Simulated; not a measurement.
# AsF+ (doublet): one geometry, many settings

What do other methods and options give for AsF+ (doublet) at this geometry, and how long do they take?

The runs use an electronic-structure code, Gaussian basis; the settings change from run to run.

4 further runs of the same task are left out: 2 that didn't finish, 2 set aside as unsound or not needed.

**1. The system**

The geometry is a PBE0/def2-TZVP stationary point (not a proven minimum). No spin-orbit coupling is included. The filled d shell of As may be among the frozen orbitals whatever the setting's name suggests; the logs give the count.

2 atoms, charge 1, spin multiplicity 2.

Atoms are counted from 1 here; the program's logs count them from 0.

Bond lengths: F1–As2 1.659 Å.

**2. HF/cc-pVDZ**

Input file in.yaml:

```yaml
crystal:
  periodic: [false, false, false]
  atoms:
    - {symbol: F, position_ang: [0.000000, 0.000000, 0.000000]}
    - {symbol: As, position_ang: [0.000000, 0.000000, 1.659200]}
basis:
  gaussian: {orbitals: cc-pVDZ}
total_charge: 1
magnetization: {spin_polarized: false, initial_magnetization: 1}
hamiltonian: {xc: hf}
output: {orbitals: {seedname: orbitals}}
```

Run with:

```console
> dft run in.yaml --threads 1 --pin off --events-out ev --progress --plain --max-ram 2393MiB
```

What it wrote:

```text
Functional definition: HF
  name "HF"
  cite "Fock, Z. Phys. 61, 126 (1930) doi:10.1007/BF01340294"
  parent pbe
  exchange = exact_x
  correlation = 0
458 factors; integrals over basis functions are off by at most 8.4e-4 eV
mean field evaluation 1: about -63484.2323 eV, gradient 6.2e1 eV
mean field evaluation 2: about -63484.3255 eV, gradient 6.2e1 eV
mean field evaluation 4: about -63491.1938 eV, gradient 5.7e0 eV
mean field evaluation 8: about -63491.3559 eV, gradient 3.5e-1 eV
mean field evaluation 16: about -63458.7545 eV, gradient 4.8e1 eV
mean field evaluation 32: about -63484.4751 eV, gradient 1.1e0 eV
mean field -63491.35675511 eV, -2333.2643247628 hartree, gradient 1.2e-5 eV, S^2 0.750000; 0 other end points of the search recorded, 0 dependent functions left out
reference -63491.35675511 eV, -2333.2643247628 hartree; 21, 20 occupied and 20, 21 virtual orbitals, 458 factors
Total energy: -63491.35675511 eV, -2333.2643247628 hartree
```

Run time: 2.3 s. Hardware: 1 thread of Intel Xeon at 2.50GHz, shared host.

**3. MP2 on ROHF/cc-pVDZ**

in.yaml, as its differences from that of step 2:

```diff
@@ -9,3 +9,3 @@
 magnetization: {spin_polarized: false, initial_magnetization: 1}
-hamiltonian: {xc: hf}
-output: {orbitals: {seedname: orbitals}}
+correlation: {method: mp2, electrons: valence}
+output: {forces: true}
```

Same command.

What it wrote (excerpt; [...] marks lines left out):

```text
Functional definition: HF
  name "HF"
  cite "Fock, Z. Phys. 61, 126 (1930) doi:10.1007/BF01340294"
  parent pbe
[...]
458 factors; integrals over basis functions are off by at most 8.4e-4 eV
[...]
mean field -63491.35675511 eV, -2333.2643247628 hartree, gradient 2.5e-6 eV, S^2 0.750000; 2 other end points of the search recorded, 0 dependent functions left out
[...]
10 core orbitals not correlated: weight in the atoms' cores, before any rotation towards them, 1.000 or more for the frozen orbitals, at most 0.000 for the correlated occupied ones
reference -63491.35675511 eV, -2333.2643247628 hartree; 11, 10 occupied and 20, 21 virtual orbitals, 458 factors
second order -7.47175921 eV of doubles, -0.07092245 eV of singles
[...]
Total energy: -63498.89943677 eV, -2333.5415132013 hartree
Atom 0 at     0.000000     0.000000     0.000000 Å, force    -0.000000    -0.000000    -1.419975 eV/Å
Atom 1 at     0.000000     0.000000     1.659200 Å, force     0.000000     0.000000     1.419975 eV/Å
Dipole moment:     0.000000     0.000000     0.493330 e Å
```

Run time: 7.5 s. Hardware: 1 thread of Intel Xeon at 2.50GHz, shared host.

**4. BCCD/cc-pVDZ**

Input file in.yaml:

```yaml
crystal:
  periodic: [false, false, false]
  atoms:
    - {symbol: F, position_ang: [0.000000, 0.000000, 0.000000]}
    - {symbol: As, position_ang: [0.000000, 0.000000, 1.659200]}
basis:
  gaussian: {orbitals: cc-pVDZ}
total_charge: 1
magnetization: {spin_polarized: true, initial_magnetization: 1}
hamiltonian: {xc: {name: PBE0}}
correlation: {method: bccd, electrons: valence}
scf: {lower_state_search: off}
output: {forces: true}
```

Launched as before.

What it wrote (excerpt; [...] marks lines left out):

```text
Functional definition: PBE0
  name "PBE0"
  cite "Adamo & Barone, J. Chem. Phys. 110, 6158 (1999) doi:10.1063/1.478522"
  cite "Perdew, Burke & Ernzerhof, Phys. Rev. Lett. 77, 3865 (1996) doi:10.1103/PhysRevLett.77.3865"
  parent pbe
[...]
458 factors; integrals over basis functions are off by at most 8.4e-4 eV
[...]
mean field -63537.03293520 eV, -2334.9428934208 hartree, gradient 1.7e-6 eV, S^2 0.753360; 0 other end points of the search recorded, 0 dependent functions left out
10 core orbitals not correlated: weight in the atoms' cores, before any rotation towards them, 1.000 or more for the frozen orbitals, at most 0.000 for the correlated occupied ones
reference -63490.98011151 eV, -2333.2504833658 hartree; 11, 10 occupied and 20, 21 virtual orbitals, 458 factors
second order -8.04358895 eV of doubles, -0.39220448 eV of singles
cycle   1  -7.65275448 eV  change    7.6e-1 eV  update   1.4e-1
[...]
cycle  13  -8.17756119 eV  change    1.9e-6 eV  update   1.1e-6
[...]
Total energy: -63499.15767269 eV, -2333.5510031965 hartree
Atom 0 at     0.000000     0.000000     0.000000 Å, force    -0.000000    -0.000000    -1.291978 eV/Å
Atom 1 at     0.000000     0.000000     1.659200 Å, force     0.000000     0.000000     1.291978 eV/Å
Dipole moment:    -0.000000    -0.000000     0.529674 e Å
Checks for a lower state left out: starts, cluster_reference, orbital_swaps, neighbouring_geometries, increment
```

It took 15 s on 1 thread of Intel Xeon at 2.50GHz, shared host.

From the report: ⟨S²⟩ of the determinant 0.753 (pure doublet: 0.75); correlation -8.1776 eV; largest double amplitude 0.07.

**5. BCCD/def2-SVP**

Input file in.yaml:

```yaml
crystal:
  periodic: [false, false, false]
  atoms:
    - {symbol: F, position_ang: [0.000000, 0.000000, 0.000000]}
    - {symbol: As, position_ang: [0.000000, 0.000000, 1.659200]}
basis:
  gaussian: {orbitals: def2-SVP}
total_charge: 1
magnetization: {spin_polarized: true, initial_magnetization: 1}
hamiltonian: {xc: {name: PBE}}
correlation: {method: bccd, electrons: valence}
output: {forces: true}
```

Launched as before.

What it wrote (excerpt; [...] marks lines left out):

```text
Functional definition: PBE
  name "PBE"
  cite "Perdew, Burke & Ernzerhof, Phys. Rev. Lett. 77, 3865 (1996) doi:10.1103/PhysRevLett.77.3865"
  parent pbe
[...]
444 factors; integrals over basis functions are off by at most 1.0e-3 eV
[...]
mean field -63526.60416877 eV, -2334.5596433233 hartree, gradient 2.8e-6 eV, S^2 0.752180; 3 other end points of the search recorded, 0 dependent functions left out
10 core orbitals not correlated: weight in the atoms' cores, before any rotation towards them, 1.000 or more for the frozen orbitals, at most 0.000 for the correlated occupied ones
reference -63481.43125904 eV, -2332.8995695101 hartree; 11, 10 occupied and 25, 26 virtual orbitals, 444 factors
second order -11.25865326 eV of doubles, -0.78527923 eV of singles
cycle   1  -10.51818500 eV  change     1.5e0 eV  update   1.6e-1
[...]
cycle  13  -11.23445727 eV  change    5.9e-7 eV  update   5.7e-7
[...]
Total energy: -63492.66571630 eV, -2333.3124281996 hartree
Atom 0 at     0.000000     0.000000     0.000000 Å, force    -0.000000    -0.000000    -0.582283 eV/Å
Atom 1 at     0.000000     0.000000     1.659200 Å, force     0.000000     0.000000     0.582283 eV/Å
Dipole moment:     0.000000     0.000000     0.535704 e Å
```

It took 19 s on 1 thread of Intel Xeon at 2.50GHz, shared host.

From the report: ⟨S²⟩ of the determinant 0.752 (pure doublet: 0.75); correlation -11.2345 eV; largest double amplitude 0.07.

**6. CCSD on ROHF/aug-cc-pVDZ**

Input file in.yaml:

```yaml
crystal:
  periodic: [false, false, false]
  atoms:
    - {symbol: F, position_ang: [0.000000, 0.000000, 0.000000]}
    - {symbol: As, position_ang: [0.000000, 0.000000, 1.659200]}
basis:
  gaussian: {orbitals: aug-cc-pVDZ}
total_charge: 1
magnetization: {spin_polarized: false, initial_magnetization: 1}
correlation: {method: ccsd, electrons: outside_noble_gas}
accuracy: high
output: {forces: true}
```

The command is unchanged.

What it wrote (excerpt; [...] marks lines left out):

```text
Functional definition: HF
  name "HF"
  cite "Fock, Z. Phys. 61, 126 (1930) doi:10.1007/BF01340294"
  parent pbe
[...]
1048 factors; integrals over basis functions are off by at most 4.5e-9 eV
[...]
mean field -63491.85527340 eV, -2333.2826449721 hartree, gradient 1.5e-8 eV, S^2 0.750000; 2 other end points of the search recorded, 0 dependent functions left out
[...]
15 core orbitals not correlated: weight in the atoms' cores, before any rotation towards them, 0.998 or more for the frozen orbitals, at most 0.003 for the correlated occupied ones
reference -63491.85527340 eV, -2333.2826449721 hartree; 6, 5 occupied and 38, 39 virtual orbitals, 1048 factors
second order -7.58674512 eV of doubles, -0.06935168 eV of singles
cycle   1  -7.60516747 eV  change    5.2e-2 eV  update   1.1e-1
[...]
cycle  23  -7.96687148 eV  change  -3.8e-10 eV  update  8.2e-10
[...]
Total energy: -63499.82214488 eV, -2333.5754220990 hartree
Atom 0 at     0.000000     0.000000     0.000000 Å, force    -0.000000    -0.000000    -1.286420 eV/Å
Atom 1 at     0.000000     0.000000     1.659200 Å, force     0.000000     0.000000     1.286420 eV/Å
Dipole moment:    -0.000000     0.000000     0.506555 e Å
```

It took 35 s on 1 thread of Intel Xeon at 2.50GHz, shared host; peak memory 0.27 GiB.

From the report: correlation -7.9669 eV; T1 0.026; largest double amplitude 0.07.

**7. The runs in one table**

Where basis and cores are those of an earlier UCCSDT(Q)/cc-pVDZ run (-63499.0852 eV), and the state is the same kind, the miss against it is given.

| level | correlated | functions | energy (eV) | from UCCSDT(Q) (meV) | time |
| --- | --- | --- | --- | --- | --- |
| HF/cc-pVDZ |  | 41 | -63491.3568 | 7728.4 | 2.3 s |
| MP2 on ROHF/cc-pVDZ | valence | 41 | -63498.8994 |  | 7.5 s |
| BCCD/cc-pVDZ (on PBE0 orbitals) | valence | 41 | -63499.1577 |  | 15 s |
| BCCD/def2-SVP (on PBE orbitals) | valence | 46 | -63492.6657 |  | 19 s |
| CCSD on ROHF/aug-cc-pVDZ | outside noble gas | 59 | -63499.8221 |  | 35 s |

**8. Results**

| quantity | value |
| --- | --- |
| runs | 5 |
| quickest | HF/cc-pVDZ, 2.3 s |
| slowest | CCSD on ROHF/aug-cc-pVDZ, 35 s |

**Reading.** Total energies in different bases, with other cores or another treatment of relativity can't be set against each other. CCSD on ROHF/aug-cc-pVDZ took 15 times as long as HF/cc-pVDZ; the jobs differ in more than the method. Hartree-Fock, CASSCF and CASCI lack dynamic correlation by design.
